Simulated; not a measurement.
**Mg: response to strain**

Mg is deformed so: equal xx and yy strain of -3 %. What stress and forces result, by LAPW, PAW and all-electron datasets made for the crystal?

Method: DFT PBE, scalar-relativistic.

**1. Starting point**

Symmetry: P6_3/mmc, No. 194, hexagonal system. Conventional cell: a = 3.209 Å, b = 3.209 Å, c = 5.210 Å, α = 90.00°, β = 90.00°, γ = 120.00°. Mg (site symmetry -6m2) is surrounded by 12 Mg at 3.20 to 3.21 Å.

Coordinates:

```cif
data_structure
_symmetry_space_group_name_H-M 'P6_3/mmc'
_symmetry_Int_Tables_number 194
_cell_length_a 3.2093
_cell_length_b 3.2093
_cell_length_c 5.2103
_cell_angle_alpha 90.000
_cell_angle_beta 90.000
_cell_angle_gamma 120.000
_cell_volume 46.47
loop_
_atom_site_label
_atom_site_type_symbol
_atom_site_symmetry_multiplicity
_atom_site_Wyckoff_symbol
_atom_site_fract_x
_atom_site_fract_y
_atom_site_fract_z
_atom_site_occupancy
Mg1 Mg 2 c 0.33333 0.66667 0.25000 1
```

The file gives the conventional cell by its symmetry; the runs use the cell typed in the input.

Atoms are numbered in the order of the input: Mg1, Mg2.

**2. The deformed structure**

Space group P6_3/mmc before, P6_3/mmc after.

**3. Full-potential LAPW**

input.yaml

```yaml
crystal:
  lattice:
    - [3.1129933865, 0.0, 0.0]
    - [-1.5564966932, 2.6959313546, 0.0]
    - [0.0, 0.0, 5.21033]
  atoms:
    - { symbol: Mg, position: [0.3333333333, 0.6666666667, 0.25] }
    - { symbol: Mg, position: [0.6666666667, 0.3333333333, 0.75] }
kpoints:
  mp_grid: { grid: [12, 12, 7] }
  band_path:
    path:
      - [0.0, 0.0, 0.0]
      - [0.5, 0.0, 0.0]
      - [0.3333333333, 0.3333333333, 0.0]
      - [0.0, 0.0, 0.0]
      - [0.0, 0.0, 0.5]
      - [0.5, 0.0, 0.5]
      - [0.3333333333, 0.3333333333, 0.5]
      - [0.0, 0.0, 0.5]
      - [0.5, 0.0, 0.5]
    npoints: 5
scf:
  occupations: { method: fermi_dirac, width: 0.08 }
hamiltonian:
  xc: pbe
  pseudopotentials: { kind: all_electron, lapw: { basis_error: 0.0005 } }
output:
  forces: true
  stress: true
  eigenvalues: true
```

Run with:

```bash
$ dft run input.yaml --threads 1 --pin off --max-ram 3072MiB --backend cpu --events-out ev --progress --plain --runs-dir out
```

Standard output, cut to the lines that bear on the results:

```text
LAPW: plane waves up to 5.751 Å⁻¹, error target 5.0e-4 eV per atom; small_component_spin mean_spin; Mg in spheres of 1.556 Å, 10 of its electrons in bands, Dirac shells []
[...]
Pseudopotentials: kind: all_electron
Pseudopotential: Mg, LAPW, valence charge 10, Koelling and Harmon's equation, gaussian nucleus
Functional definition: PBE
[...]
Crystal: 2 atoms, lattice volume = 43.727 Å³
Basis set: ecut = 126.01396695797496 eV, 135 PW (Γ), exchange–correlation at level 2
Bands: 14, of which v1, the nominal top of the filled ones, is band 10 counted from 1 (9 counted from 0)
Symmetry: 24 space group operations
Space group: P63/mmc (ITA 194), of the structure as read, at distance tolerance 3.5e-5 Å
k-points: 76 of 1008
[...]
SCF iter   1: F=—  HF=-10902.774695 eV  |F-HF|=—  |Δ(HF+E_count)|=         —  Δρ=7.98e-3  dr2=2.24e-2  ethr=1.12e-4  ⟨swp⟩=3.1  Hψ=8046  notcnv=0
[...]
SCF iter   5: F=-10902.760952 eV  HF=-10902.760952 eV  |F-HF|=1.66e-8  |Δ(HF+E_count)|=   7.62e-6  Δρ=8.35e-6  dr2=2.81e-8  ethr=4.50e-8  ⟨swp⟩=2.3  Hψ=3016  notcnv=0
[...]
NSCF: frozen V_eff on 41 k-points
SCF converged after 5 iterations
Free energy (F): -10902.760952 eV
[...]
E sigma→0 (E₀):  -10902.751371 eV
Entropy (-TS):   -0.019163 eV (-9.581 meV/atom)
Fermi energy:    5.774424 eV
[...]
--- Forces (eV/Å), atoms counted from 1 ---
  atom   1  Mg    -0.00000000    -0.00000000     0.00000000
  atom   2  Mg     0.00000000     0.00000000     0.00000000
[...]
--- Stress (GPa, compression-positive) ---
        2.891135      -0.000000       0.000000
       -0.000000       2.891135       0.000000
        0.000000       0.000000       0.083512
  P = ⅓ Tr σ = 1.9553 GPa (19.553 kbar)
--- Band table (eV; the first three rows and the last of 76) ---
  k-point 0: bands = ["-70.1432", "-70.1399", "-36.9181", "-36.8824", "-36.8824", "-36.8822", "-36.8775", "-36.8775", "-1.3537", "3.8745", "4.2650", "17.3435", "17.3435", "17.6344"]
[...]
```

Wall time 5.7 s (1 thread of Arm Neoverse V1, shared host); peak memory 0.24 GiB.

Read from it: pressure 1.96 GPa; no gap.

**4. PAW with frozen cores**

input.yaml

```yaml
crystal:
  lattice:
    - [3.1129933865, 0.0, 0.0]
    - [-1.5564966932, 2.6959313546, 0.0]
    - [0.0, 0.0, 5.21033]
  atoms:
    - { symbol: Mg, position: [0.3333333333, 0.6666666667, 0.25] }
    - { symbol: Mg, position: [0.6666666667, 0.3333333333, 0.75] }
kpoints:
  mp_grid: { grid: [12, 12, 7] }
scf:
  occupations: { method: fermi_dirac, width: 0.08 }
hamiltonian:
  xc: pbe
  pseudopotentials: { kind: paw }
output:
  forces: true
  stress: true
  eigenvalues: true
  efg: { contact_densities: true }
```

Run with:

```bash
$ dft run input.yaml --threads 1 --pin off --max-ram 3072MiB --backend cpu --events-out ev --progress --plain --runs-dir out
```

Standard output, cut to the lines that bear on the results:

```text
[...]
Pseudopotentials: kind: paw
Pseudopotential: Mg, paw, valence charge 10, recommended cutoff 420 eV (normal)
[... 1 set-up line as earlier in the session ...]
[...]
Crystal: 2 atoms, lattice volume = 43.727 Å³
Basis set: ecut = 420 eV, 881 PW (Γ), exchange–correlation on 48×48×72 points (8 copies of the dense FFT grid, shifted against one another)
Bands: 14, of which v1, the nominal top of the filled ones, is band 10 counted from 1 (9 counted from 0)
[... 2 set-up lines as earlier in the session ...]
k-points: 76 of 1008
[...]
SCF iter   1: F=—  HF=-3847.591232 eV  |F-HF|=—  |Δ(HF+E_count)|=         —  Δρ=8.16e-4  dr2=3.24e-4  ethr=1.77e-3  ⟨swp⟩=5.1  Hψ=5413  notcnv=0
[...]
--- Forces (eV/Å), atoms counted from 1 ---
  atom   1  Mg     0.00000000    -0.00000000     0.00000000
  atom   2  Mg     0.00000000     0.00000000     0.00000000
[...]
--- Stress (GPa, compression-positive) ---
        2.918014      -0.000000       0.000000
       -0.000000       2.918014       0.000000
        0.000000       0.000000       0.107018
  P = ⅓ Tr σ = 1.9810 GPa (19.810 kbar)
--- PAW observables at the nuclei: V_zz in 10²¹ V/m², potentials from the cell's mean, atoms counted from 1 ---
  atom   1  Mg V_zz =    +0.259618   η = 0.0000   by run symmetry: allowed
            electrostatic potential = -1099.132109 V   contact ρ = 7800.773095 e/Å³
  atom   2  Mg V_zz =    +0.259618   η = 0.0000   by run symmetry: allowed
            electrostatic potential = -1099.132109 V   contact ρ = 7800.773095 e/Å³
--- Band table (eV; the first three rows and the last of 76) ---
  k-point 0: bands = ["-69.8675", "-69.8642", "-36.6399", "-36.6041", "-36.6041", "-36.6040", "-36.5992", "-36.5992", "-1.0832", "4.1456", "4.5369", "17.6065", "17.6065", "17.9006"]
[...]
```

Run time: 2.6 s. Hardware: 1 thread of Arm Neoverse V1, shared host; peak memory 0.31 GiB.

In short: pressure 1.98 GPa; no gap; Vzz Mg1 0.26 (η = 0.00) (10²¹ V/m²).

**5. All-electron PAW on datasets made for the crystal**

Edit input.yaml of step 4 so:

```diff
@@ -14,3 +14,3 @@
   xc: pbe
-  pseudopotentials: { kind: paw }
+  pseudopotentials: { kind: all_electron, datasets: crystal }
 output:
```

Run with:

```bash
$ dft run input.yaml --threads 1 --pin off --max-ram 3072MiB --backend cpu --events-out ev --progress --plain --runs-dir out
```

Standard output, cut to the lines that bear on the results:

```text
[...]
band count auto-derived: 7 (N_el = 4.0; filled up to band 2; 6 by the electrons, moments and atoms)
[...]
[... 1 set-up line as earlier in the session ...]
Pseudopotential: Mg, paw, valence charge 2, recommended cutoff 120 eV (normal), Koelling and Harmon's equation, gaussian nucleus
[... 1 set-up line as earlier in the session ...]
[...]
Crystal: 2 atoms, lattice volume = 43.727 Å³
Basis set: ecut = 120 eV, 135 PW (Γ), exchange–correlation on 24×24×40 points (8 copies of the dense FFT grid, shifted against one another)
Bands: 7, of which v1, the nominal top of the filled ones, is band 2 counted from 1 (1 counted from 0)
[... 2 set-up lines as earlier in the session ...]
k-points: 76 of 1008
[...]
SCF iter   1: F=—  HF=-10902.788002 eV  |F-HF|=—  |Δ(HF+E_count)|=         —  Δρ=1.42e-2  dr2=1.07e-1  ethr=2.63e-3  ⟨swp⟩=3.5  Hψ=3578  notcnv=0
[...]
  The terms above E_closure are by the made datasets' own strengths, without shells solved beside the bands.
--- Forces (eV/Å), atoms counted from 1 ---
  atom   1  Mg     0.00000000    -0.00000000     0.00000000
  atom   2  Mg    -0.00000000     0.00000000     0.00000000
[...]
--- Stress (GPa, compression-positive) ---
        2.888077      -0.000000       0.000000
       -0.000000       2.888077       0.000000
        0.000000       0.000000       0.081208
  P = ⅓ Tr σ = 1.9525 GPa (19.525 kbar)
--- PAW observables at the nuclei: V_zz in 10²¹ V/m², potentials from the cell's mean, atoms counted from 1 ---
  atom   1  Mg V_zz =    +0.270431   η = 0.0000   by run symmetry: allowed
            electrostatic potential = -1099.092497 V   contact ρ = 7805.146320 e/Å³
  atom   2  Mg V_zz =    +0.270431   η = 0.0000   by run symmetry: allowed
            electrostatic potential = -1099.092497 V   contact ρ = 7805.146320 e/Å³
--- Band table (eV; the first three rows and the last of 76) ---
  k-point 0: bands = ["-1.3537", "3.8745", "4.2650", "17.3435", "17.3435"]
[...]
```

Run time: 2.1 s. Hardware: 1 thread of Arm Neoverse V1, shared host; peak memory 0.25 GiB.

Read from it: pressure 1.95 GPa; no gap; Vzz Mg1 0.27 (η = 0.00) (10²¹ V/m²).

**6. Side by side**

Stress (GPa, compression positive):

```csv
method,xx,yy,zz,yz,xz,xy
LAPW,2.89,2.89,0.08,0.00,0.00,0.00
PAW,2.92,2.92,0.11,0.00,0.00,0.00
crystal datasets,2.89,2.89,0.08,0.00,0.00,0.00
```

| method | pressure (GPa) | Vzz Mg1 (10²¹ V/m²) | SCF cycles, all passes |
| --- | --- | --- | --- |
| LAPW | 1.96 | – | 5 |
| PAW | 1.98 | 0.26 | 6 |
| crystal datasets | 1.95 | 0.27 | 5 |

**7. Summary of results**

| quantity | value |
| --- | --- |
| pressure | LAPW 1.96, PAW 1.98, crystal datasets 1.95 GPa |
| largest shear or deviatoric stress (LAPW) | 1.87 GPa |

**Reading.** The largest part of the stress beyond the pressure is 1.87 GPa in size, in the zz component; the atoms are carried along and not relaxed. No run of the undeformed cell stands beside it, so the pressure holds what the given cell had before the change. PAW: stress within 0.03 GPa of LAPW. Crystal datasets: stress within 0.01 GPa of LAPW.
